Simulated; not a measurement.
# SiGeC (triplet): wB97M-V, B2PLYP, RPA-PBE over vertical spin and charge gaps and displaced geometries, cc-pVDZ

Aim: run SiGeC (triplet) with these functionals over vertical spin and charge gaps and displaced geometries, and hold them against the top wave-function level at the same points.

Computed with an electronic-structure code, Gaussian basis. Level: cc-pVDZ, all electrons in the functionals, frozen cores in the correlation of double hybrids and RPA.

To be run: wB97M-V, B2PLYP, RPA-PBE, at charge 0, triplet; charge 0, singlet; charge 0, quintet; charge 1, doublet; charge 1, quartet; displaced geometry v1; displaced geometry v2 (not every functional at every point).

25 further runs of the same task are left out: 11 that didn't finish, 14 set aside as unsound or not needed. Runs told in other sessions of the task aren't counted.

**1. What is computed**

The geometry is a PBE0/def2-TZVP stationary point (not a proven minimum). No spin-orbit coupling is included. The filled d shell of Ge may be among the frozen orbitals whatever the setting's name suggests.

3 atoms, charge 0, spin multiplicity 3.

Atoms are counted from 1 here; the program's logs count them from 0.

Bond lengths: C1–Si2 1.692 Å, Si2–Ge3 2.283 Å. Angles: C1–Si2–Ge3 180.0°.

No dispersion term is added; wB97M-V holds VV10 nonlocal correlation.

The geometry shown and the zero of energy belong to the point charge 0, triplet. The yardstick, UCCSD(T), and other wave-function levels (R restricted, U unrestricted, valence and pair active spaces) come from earlier runs.

**2. wB97M-V, charge 0, triplet**

File in.yaml:

```yaml
crystal:
  periodic: [false, false, false]
  atoms:
    - {symbol: C, position_ang: [0.000000, 0.000000, -1.888667]}
    - {symbol: Si, position_ang: [0.000000, 0.000000, -0.197067]}
    - {symbol: Ge, position_ang: [0.000000, 0.000000, 2.085733]}
basis:
  gaussian: {orbitals: cc-pVDZ}
magnetization: {spin_polarized: true, initial_magnetization: 2}
hamiltonian: {xc: {name: wB97M-V}}
output: {forces: true, orbitals: {seedname: orbitals}}
```

Run with:

```
> dft run in.yaml --threads 1 --pin off --events-out ev --progress --plain --max-ram 2393MiB
```

Standard output, cut to the lines that bear on the results:

```text
Functional definition: wB97M-V
  name "wB97M-V"
  cite "Mardirossian & Head-Gordon, J. Chem. Phys. 144, 214110 (2016) doi:10.1063/1.4952647"
  cite "Becke, J. Chem. Phys. 107, 8554 (1997) doi:10.1063/1.475007"
  cite "Vydrov & Van Voorhis, J. Chem. Phys. 133, 244103 (2010) doi:10.1063/1.3521275"
  # Of w^i u^j: cxij and so on, Table III.
[...]
  gx(w, u) = 1 - cx + cx01*u + cx10*w
  gss(w, u) = css00 + css04*u^4 + css10*w + css20*w^2 + css43*w^4*u^3
  gos(w, u) = cos00 + cos10*w + (cos20 + cos21*u)*w^2 + (cos60 + cos61*u)*w^6
[...]
      + integral(e_c_pw_mod_opposite_spin*gos(b97_w_opposite, b97_u_opposite)) + vv10(b, c)
647 factors; integrals over basis functions are off by at most 9.3e-4 eV
182 factors; integrals over basis functions are off by at most 8.8e-6 eV
[...]
mean field -65420.81311143 eV, -2404.1705380253 hartree, gradient 1.5e-5 eV, S^2 2.586790; 6 other end points of the search recorded, 0 dependent functions left out
[...]
reference -65420.81314209 eV, -2404.1705391521 hartree; 27, 25 occupied and 32, 34 virtual orbitals, 647 factors
Total energy: -65420.81314209 eV, -2404.1705391521 hartree
Atom 0 at     0.000000     0.000000    -1.888667 Å, force     0.000000    -0.000000    -0.122973 eV/Å
Atom 1 at     0.000000     0.000000    -0.197067 Å, force     0.000000     0.000000    -0.017385 eV/Å
Atom 2 at     0.000000     0.000000     2.085733 Å, force    -0.000000    -0.000000     0.140358 eV/Å
Dipole moment:     0.000000     0.000000     0.468674 e Å
```

Run time: 44 s. Hardware: 1 thread of Arm Neoverse V2, shared host; peak memory 0.28 GiB.

From the report: ⟨S²⟩ of the determinant 2.587 (pure triplet: 2.00). The determinant of wB97M-V (⟨S²⟩ 2.59) is far from a pure spin state, so its energy mixes those of several spin states; that is harmless only where they are near-degenerate.

**3. wB97M-V, charge 0, singlet**

in.yaml, as its differences from that of step 2:

```diff
@@ -8,3 +8,3 @@
   gaussian: {orbitals: cc-pVDZ}
-magnetization: {spin_polarized: true, initial_magnetization: 2}
+magnetization: {spin_polarized: true, initial_magnetization: 0}
 hamiltonian: {xc: {name: wB97M-V}}
```

Same command.

Standard output, cut to the lines that bear on the results:

```text
Functional definition: wB97M-V
  name "wB97M-V"
  cite "Mardirossian & Head-Gordon, J. Chem. Phys. 144, 214110 (2016) doi:10.1063/1.4952647"
  cite "Becke, J. Chem. Phys. 107, 8554 (1997) doi:10.1063/1.475007"
  cite "Vydrov & Van Voorhis, J. Chem. Phys. 133, 244103 (2010) doi:10.1063/1.3521275"
  # Of w^i u^j: cxij and so on, Table III.
[...]
  gx(w, u) = 1 - cx + cx01*u + cx10*w
  gss(w, u) = css00 + css04*u^4 + css10*w + css20*w^2 + css43*w^4*u^3
  gos(w, u) = cos00 + cos10*w + (cos20 + cos21*u)*w^2 + (cos60 + cos61*u)*w^6
[...]
      + integral(e_c_pw_mod_opposite_spin*gos(b97_w_opposite, b97_u_opposite)) + vv10(b, c)
647 factors; integrals over basis functions are off by at most 9.3e-4 eV
182 factors; integrals over basis functions are off by at most 8.8e-6 eV
[...]
mean field -65421.41594056 eV, -2404.1926915870 hartree, gradient 2.3e-5 eV, S^2 1.169313; 9 other end points of the search recorded, 0 dependent functions left out
[...]
reference -65421.41597127 eV, -2404.1926927159 hartree; 26, 26 occupied and 33, 33 virtual orbitals, 647 factors
Total energy: -65421.41597127 eV, -2404.1926927159 hartree
Atom 0 at     0.000000     0.000000    -1.888667 Å, force     0.000000    -0.000000    -2.814074 eV/Å
Atom 1 at     0.000000     0.000000    -0.197067 Å, force     0.000000     0.000000     3.114749 eV/Å
Atom 2 at     0.000000     0.000000     2.085733 Å, force    -0.000000     0.000000    -0.300675 eV/Å
Dipole moment:     0.000000     0.000000     0.799476 e Å
```

Run time: 74 s. Hardware: 1 thread of Arm Neoverse V2, shared host; peak memory 0.29 GiB.

From the report: ⟨S²⟩ of the determinant 1.169 (pure singlet: 0.00). The determinant of wB97M-V (⟨S²⟩ 1.17) is far from a pure spin state, so its energy mixes those of several spin states; that is harmless only where they are near-degenerate.

From charge 0, triplet: -58.2 kJ/mol.

**4. wB97M-V, charge 0, quintet**

in.yaml, as its differences from that of step 3:

```diff
@@ -8,3 +8,3 @@
   gaussian: {orbitals: cc-pVDZ}
-magnetization: {spin_polarized: true, initial_magnetization: 0}
+magnetization: {spin_polarized: true, initial_magnetization: 4}
 hamiltonian: {xc: {name: wB97M-V}}
```

Launched as before.

Standard output, cut to the lines that bear on the results:

```text
Functional definition: wB97M-V
  name "wB97M-V"
  cite "Mardirossian & Head-Gordon, J. Chem. Phys. 144, 214110 (2016) doi:10.1063/1.4952647"
  cite "Becke, J. Chem. Phys. 107, 8554 (1997) doi:10.1063/1.475007"
  cite "Vydrov & Van Voorhis, J. Chem. Phys. 133, 244103 (2010) doi:10.1063/1.3521275"
  # Of w^i u^j: cxij and so on, Table III.
[...]
  gx(w, u) = 1 - cx + cx01*u + cx10*w
  gss(w, u) = css00 + css04*u^4 + css10*w + css20*w^2 + css43*w^4*u^3
  gos(w, u) = cos00 + cos10*w + (cos20 + cos21*u)*w^2 + (cos60 + cos61*u)*w^6
[...]
      + integral(e_c_pw_mod_opposite_spin*gos(b97_w_opposite, b97_u_opposite)) + vv10(b, c)
647 factors; integrals over basis functions are off by at most 9.3e-4 eV
182 factors; integrals over basis functions are off by at most 8.8e-6 eV
[...]
mean field -65420.31735600 eV, -2404.1523193494 hartree, gradient 7.2e-6 eV, S^2 6.080932; 1 other end points of the search recorded, 0 dependent functions left out
[...]
reference -65420.31738605 eV, -2404.1523204537 hartree; 28, 24 occupied and 31, 35 virtual orbitals, 647 factors
Total energy: -65420.31738605 eV, -2404.1523204537 hartree
Atom 0 at     0.000000     0.000000    -1.888667 Å, force     0.000000    -0.000000    -1.443797 eV/Å
Atom 1 at     0.000000     0.000000    -0.197067 Å, force     0.000000    -0.000000     0.771319 eV/Å
Atom 2 at     0.000000     0.000000     2.085733 Å, force    -0.000000     0.000000     0.672478 eV/Å
Dipole moment:     0.000000     0.000000     0.119633 e Å
```

Run time: 22 s. Hardware: 1 thread of Arm Neoverse V2, shared host; peak memory 0.26 GiB.

From the report: ⟨S²⟩ of the determinant 6.081 (pure quintet: 6.00).

From charge 0, triplet: +47.8 kJ/mol.

**5. wB97M-V, charge 1, quartet**

in.yaml, as its differences from that of step 4:

```diff
@@ -8,3 +8,4 @@
   gaussian: {orbitals: cc-pVDZ}
-magnetization: {spin_polarized: true, initial_magnetization: 4}
+total_charge: 1
+magnetization: {spin_polarized: true, initial_magnetization: 3}
 hamiltonian: {xc: {name: wB97M-V}}
```

Launched as before.

Standard output, cut to the lines that bear on the results:

```text
Functional definition: wB97M-V
  name "wB97M-V"
  cite "Mardirossian & Head-Gordon, J. Chem. Phys. 144, 214110 (2016) doi:10.1063/1.4952647"
  cite "Becke, J. Chem. Phys. 107, 8554 (1997) doi:10.1063/1.475007"
  cite "Vydrov & Van Voorhis, J. Chem. Phys. 133, 244103 (2010) doi:10.1063/1.3521275"
  # Of w^i u^j: cxij and so on, Table III.
[...]
  gx(w, u) = 1 - cx + cx01*u + cx10*w
  gss(w, u) = css00 + css04*u^4 + css10*w + css20*w^2 + css43*w^4*u^3
  gos(w, u) = cos00 + cos10*w + (cos20 + cos21*u)*w^2 + (cos60 + cos61*u)*w^6
[...]
      + integral(e_c_pw_mod_opposite_spin*gos(b97_w_opposite, b97_u_opposite)) + vv10(b, c)
647 factors; integrals over basis functions are off by at most 9.3e-4 eV
182 factors; integrals over basis functions are off by at most 8.8e-6 eV
[...]
mean field -65412.53793730 eV, -2403.8664309849 hartree, gradient 1.5e-5 eV, S^2 4.064938; 7 other end points of the search recorded, 0 dependent functions left out
[...]
reference -65412.53796916 eV, -2403.8664321559 hartree; 27, 24 occupied and 32, 35 virtual orbitals, 647 factors
Total energy: -65412.53796916 eV, -2403.8664321559 hartree
Atom 0 at     0.000000     0.000000    -1.888667 Å, force     0.000000    -0.000000    -1.378873 eV/Å
Atom 1 at     0.000000     0.000000    -0.197067 Å, force     0.000000    -0.000000    -0.222434 eV/Å
Atom 2 at     0.000000     0.000000     2.085733 Å, force    -0.000000     0.000000     1.601307 eV/Å
Dipole moment:     0.000000     0.000000    -0.179164 e Å
```

It took 32 s on 1 thread of Arm Neoverse V2, shared host; peak memory 0.29 GiB.

From the report: ⟨S²⟩ of the determinant 4.065 (pure quartet: 3.75).

From charge 0, triplet: +798.4 kJ/mol.

**6. wB97M-V, displaced geometry v2**

File in.yaml:

```yaml
crystal:
  periodic: [false, false, false]
  atoms:
    - {symbol: C, position_ang: [0.084376, 0.005225, -1.893669]}
    - {symbol: Si, position_ang: [-0.080498, 0.013599, -0.190475]}
    - {symbol: Ge, position_ang: [-0.003878, -0.018825, 2.084144]}
basis:
  gaussian: {orbitals: cc-pVDZ}
magnetization: {spin_polarized: true, initial_magnetization: 2}
hamiltonian: {xc: {name: wB97M-V}}
output: {forces: true, orbitals: {seedname: orbitals}}
```

Same command.

Standard output:

```text
Functional definition: wB97M-V
  name "wB97M-V"
  cite "Mardirossian & Head-Gordon, J. Chem. Phys. 144, 214110 (2016) doi:10.1063/1.4952647"
  cite "Becke, J. Chem. Phys. 107, 8554 (1997) doi:10.1063/1.475007"
  cite "Vydrov & Van Voorhis, J. Chem. Phys. 133, 244103 (2010) doi:10.1063/1.3521275"
  # Of w^i u^j: cxij and so on, Table III.
  parameter omega = 0.3/bohr
  parameter cx = 0.15
  parameter cx01 = 1.007
  parameter cx10 = 0.259
  parameter css00 = 0.443
  parameter css04 = -1.437
  parameter css10 = -4.535
  parameter css20 = -3.390
  parameter css43 = 4.278
  parameter cos00 = 1.000
  parameter cos10 = 1.358
  parameter cos20 = 2.924
  parameter cos21 = -8.812
  parameter cos60 = -1.390
  parameter cos61 = 9.142
  parameter b = 6.0
  parameter c = 0.01
  gx(w, u) = 1 - cx + cx01*u + cx10*w
  gss(w, u) = css00 + css04*u^4 + css10*w + css20*w^2 + css43*w^4*u^3
  gos(w, u) = cos00 + cos10*w + (cos20 + cos21*u)*w^2 + (cos60 + cos61*u)*w^6
  exchange = spin_sum(e_x_unif_sr(omega)*gx(b97_w, b97_u_x)) + cx*exact_x_sr(omega) + exact_x_lr(omega)
  correlation = spin_sum(e_c_pw_mod_same_spin*gss(b97_w, b97_u_same))
      + integral(e_c_pw_mod_opposite_spin*gos(b97_w_opposite, b97_u_opposite)) + vv10(b, c)
647 factors; integrals over basis functions are off by at most 8.8e-4 eV
182 factors; integrals over basis functions are off by at most 8.7e-6 eV
mean field evaluation 1: about -65411.5596 eV, gradient 3.5e1 eV
mean field evaluation 2: about -65357.0246 eV, gradient 8.0e1 eV
mean field evaluation 4: about -65420.2545 eV, gradient 4.1e0 eV
mean field evaluation 8: about -65420.6765 eV, gradient 6.8e-1 eV
mean field evaluation 16: about -65420.8137 eV, gradient 4.3e-2 eV
mean field evaluation 32: about -65420.8141 eV, gradient 1.7e-4 eV
mean field evaluation 64: about -65420.8194 eV, gradient 2.0e-2 eV
mean field evaluation 96: about -65420.8130 eV, gradient 8.1e-2 eV
mean field evaluation 128: about -65420.8062 eV, gradient 2.2e-1 eV
mean field evaluation 160: about -65418.7930 eV, gradient 5.5e0 eV
Error: SIGTERM received: run cancelled behind 189 evaluations of the mean field
```

Run time: 2.5 min. Hardware: 1 thread of Arm Neoverse V2, shared host.

The run was cut at its time limit; it gives no energy for the table.

**7. B2PLYP, charge 0, triplet**

File in.yaml:

```yaml
crystal:
  periodic: [false, false, false]
  atoms:
    - {symbol: C, position_ang: [0.000000, 0.000000, -1.888667]}
    - {symbol: Si, position_ang: [0.000000, 0.000000, -0.197067]}
    - {symbol: Ge, position_ang: [0.000000, 0.000000, 2.085733]}
basis:
  gaussian: {orbitals: cc-pVDZ}
magnetization: {spin_polarized: true, initial_magnetization: 2}
hamiltonian: {xc: {name: B2PLYP}}
correlation: {electrons: outside_noble_gas}
```

Same command.

Standard output, cut to the lines that bear on the results:

```text
Functional definition: B2PLYP
  name "B2PLYP"
  cite "Grimme, J. Chem. Phys. 124, 034108 (2006) doi:10.1063/1.2148954"
  cite "Becke, Phys. Rev. A 38, 3098 (1988) doi:10.1103/PhysRevA.38.3098"
  cite "Lee, Yang & Parr, Phys. Rev. B 37, 785 (1988) doi:10.1103/PhysRevB.37.785"
[...]
647 factors; integrals over basis functions are off by at most 9.3e-4 eV
[...]
mean field -65406.91909761 eV, -2403.6599424349 hartree, gradient 4.7e-6 eV, S^2 2.823166; 13 other end points of the search recorded, 0 dependent functions left out
20 core orbitals not correlated: weight in the atoms' cores, before any rotation towards them, 1.000 or more for the frozen orbitals, at most 0.000 for the correlated occupied ones
reference -65406.91921932 eV, -2403.6599469078 hartree; 7, 5 occupied and 32, 34 virtual orbitals, 647 factors
second order -7.87748968 eV of doubles, -0.00000000 eV of singles
Total energy: -65409.04614153 eV, -2403.7381098575 hartree
```

It took 26 s on 1 thread of Arm Neoverse V2, shared host.

From the report: ⟨S²⟩ of the determinant 2.823 (pure triplet: 2.00). The determinant of B2PLYP (⟨S²⟩ 2.82) is far from a pure spin state, so its energy mixes those of several spin states; that is harmless only where they are near-degenerate.

**8. B2PLYP, charge 0, singlet**

in.yaml, as its differences from that of step 7:

```diff
@@ -8,3 +8,3 @@
   gaussian: {orbitals: cc-pVDZ}
-magnetization: {spin_polarized: true, initial_magnetization: 2}
+magnetization: {spin_polarized: true, initial_magnetization: 0}
 hamiltonian: {xc: {name: B2PLYP}}
```

Same command.

Standard output, cut to the lines that bear on the results:

```text
Functional definition: B2PLYP
  name "B2PLYP"
  cite "Grimme, J. Chem. Phys. 124, 034108 (2006) doi:10.1063/1.2148954"
  cite "Becke, Phys. Rev. A 38, 3098 (1988) doi:10.1103/PhysRevA.38.3098"
  cite "Lee, Yang & Parr, Phys. Rev. B 37, 785 (1988) doi:10.1103/PhysRevB.37.785"
[...]
647 factors; integrals over basis functions are off by at most 9.3e-4 eV
[...]
mean field -65407.23912592 eV, -2403.6717032585 hartree, gradient 5.3e-6 eV, S^2 1.301691; 16 other end points of the search recorded, 0 dependent functions left out
20 core orbitals not correlated: weight in the atoms' cores, before any rotation towards them, 0.999 or more for the frozen orbitals, at most 0.000 for the correlated occupied ones
reference -65407.23924794 eV, -2403.6717077428 hartree; 6, 6 occupied and 33, 33 virtual orbitals, 647 factors
second order -8.61424702 eV of doubles, -0.00000000 eV of singles
Total energy: -65409.56509464 eV, -2403.7571810323 hartree
```

It took 30 s on 1 thread of Arm Neoverse V2, shared host.

From the report: ⟨S²⟩ of the determinant 1.302 (pure singlet: 0.00). The determinant of B2PLYP (⟨S²⟩ 1.30) is far from a pure spin state, so its energy mixes those of several spin states; that is harmless only where they are near-degenerate.

From charge 0, triplet: -50.1 kJ/mol.

**9. B2PLYP, charge 0, quintet**

in.yaml, as its differences from that of step 8:

```diff
@@ -8,3 +8,3 @@
   gaussian: {orbitals: cc-pVDZ}
-magnetization: {spin_polarized: true, initial_magnetization: 0}
+magnetization: {spin_polarized: true, initial_magnetization: 4}
 hamiltonian: {xc: {name: B2PLYP}}
```

The command is unchanged.

Standard output, cut to the lines that bear on the results:

```text
Functional definition: B2PLYP
  name "B2PLYP"
  cite "Grimme, J. Chem. Phys. 124, 034108 (2006) doi:10.1063/1.2148954"
  cite "Becke, Phys. Rev. A 38, 3098 (1988) doi:10.1103/PhysRevA.38.3098"
  cite "Lee, Yang & Parr, Phys. Rev. B 37, 785 (1988) doi:10.1103/PhysRevB.37.785"
[...]
647 factors; integrals over basis functions are off by at most 9.3e-4 eV
[...]
mean field -65406.45660817 eV, -2403.6429462616 hartree, gradient 5.9e-6 eV, S^2 6.151197; 2 other end points of the search recorded, 0 dependent functions left out
20 core orbitals not correlated: weight in the atoms' cores, before any rotation towards them, 0.999 or more for the frozen orbitals, at most 0.000 for the correlated occupied ones
reference -65406.45673144 eV, -2403.6429507916 hartree; 8, 4 occupied and 31, 35 virtual orbitals, 647 factors
second order -7.47677420 eV of doubles, -0.00000000 eV of singles
Total energy: -65408.47546047 eV, -2403.7171377153 hartree
```

Run time: 4.9 s. Hardware: 1 thread of Arm Neoverse V2, shared host.

From the report: ⟨S²⟩ of the determinant 6.151 (pure quintet: 6.00).

From charge 0, triplet: +55.1 kJ/mol.

**10. B2PLYP, charge 1, quartet**

in.yaml, as its differences from that of step 9:

```diff
@@ -8,3 +8,4 @@
   gaussian: {orbitals: cc-pVDZ}
-magnetization: {spin_polarized: true, initial_magnetization: 4}
+total_charge: 1
+magnetization: {spin_polarized: true, initial_magnetization: 3}
 hamiltonian: {xc: {name: B2PLYP}}
```

Same command.

Standard output, cut to the lines that bear on the results:

```text
Functional definition: B2PLYP
  name "B2PLYP"
  cite "Grimme, J. Chem. Phys. 124, 034108 (2006) doi:10.1063/1.2148954"
  cite "Becke, Phys. Rev. A 38, 3098 (1988) doi:10.1103/PhysRevA.38.3098"
  cite "Lee, Yang & Parr, Phys. Rev. B 37, 785 (1988) doi:10.1103/PhysRevB.37.785"
[...]
647 factors; integrals over basis functions are off by at most 9.3e-4 eV
[...]
mean field -65398.96276827 eV, -2403.3675527249 hartree, gradient 2.8e-6 eV, S^2 4.270102; 13 other end points of the search recorded, 0 dependent functions left out
20 core orbitals not correlated: weight in the atoms' cores, before any rotation towards them, 1.000 or more for the frozen orbitals, at most 0.000 for the correlated occupied ones
reference -65398.96289506 eV, -2403.3675573843 hartree; 7, 4 occupied and 32, 35 virtual orbitals, 647 factors
second order -6.57725672 eV of doubles, -0.00000000 eV of singles
Total energy: -65400.73875438 eV, -2403.4328190104 hartree
```

It took 23 s on 1 thread of Arm Neoverse V2, shared host.

From the report: ⟨S²⟩ of the determinant 4.270 (pure quartet: 3.75). The determinant of B2PLYP (⟨S²⟩ 4.27) is far from a pure spin state, so its energy mixes those of several spin states; that is harmless only where they are near-degenerate.

From charge 0, triplet: +801.5 kJ/mol.

**11. B2PLYP, displaced geometry v1**

File in.yaml:

```yaml
crystal:
  periodic: [false, false, false]
  atoms:
    - {symbol: C, position_ang: [-0.015433, -0.009008, -1.867027]}
    - {symbol: Si, position_ang: [-0.016266, -0.025151, -0.186580]}
    - {symbol: Ge, position_ang: [0.031698, 0.034159, 2.053607]}
basis:
  gaussian: {orbitals: cc-pVDZ}
magnetization: {spin_polarized: true, initial_magnetization: 2}
hamiltonian: {xc: {name: B2PLYP}}
correlation: {electrons: outside_noble_gas}
```

The command is unchanged.

Standard output, cut to the lines that bear on the results:

```text
Functional definition: B2PLYP
  name "B2PLYP"
  cite "Grimme, J. Chem. Phys. 124, 034108 (2006) doi:10.1063/1.2148954"
  cite "Becke, Phys. Rev. A 38, 3098 (1988) doi:10.1103/PhysRevA.38.3098"
  cite "Lee, Yang & Parr, Phys. Rev. B 37, 785 (1988) doi:10.1103/PhysRevB.37.785"
[...]
647 factors; integrals over basis functions are off by at most 9.4e-4 eV
[...]
mean field -65406.88785548 eV, -2403.6587943081 hartree, gradient 2.3e-10 eV, S^2 2.800278; 13 other end points of the search recorded, 0 dependent functions left out
20 core orbitals not correlated: weight in the atoms' cores, before any rotation towards them, 1.000 or more for the frozen orbitals, at most 0.000 for the correlated occupied ones
reference -65406.88797675 eV, -2403.6587987644 hartree; 7, 5 occupied and 32, 34 virtual orbitals, 647 factors
second order -7.88040182 eV of doubles, -0.00000000 eV of singles
Total energy: -65409.01568524 eV, -2403.7369906092 hartree
```

Wall time 81 s (1 thread of Arm Neoverse V2, shared host).

From the report: ⟨S²⟩ of the determinant 2.800 (pure triplet: 2.00). The determinant of B2PLYP (⟨S²⟩ 2.80) is far from a pure spin state, so its energy mixes those of several spin states; that is harmless only where they are near-degenerate.

From charge 0, triplet: +2.9 kJ/mol.

(Continued in part 2 of 2.)
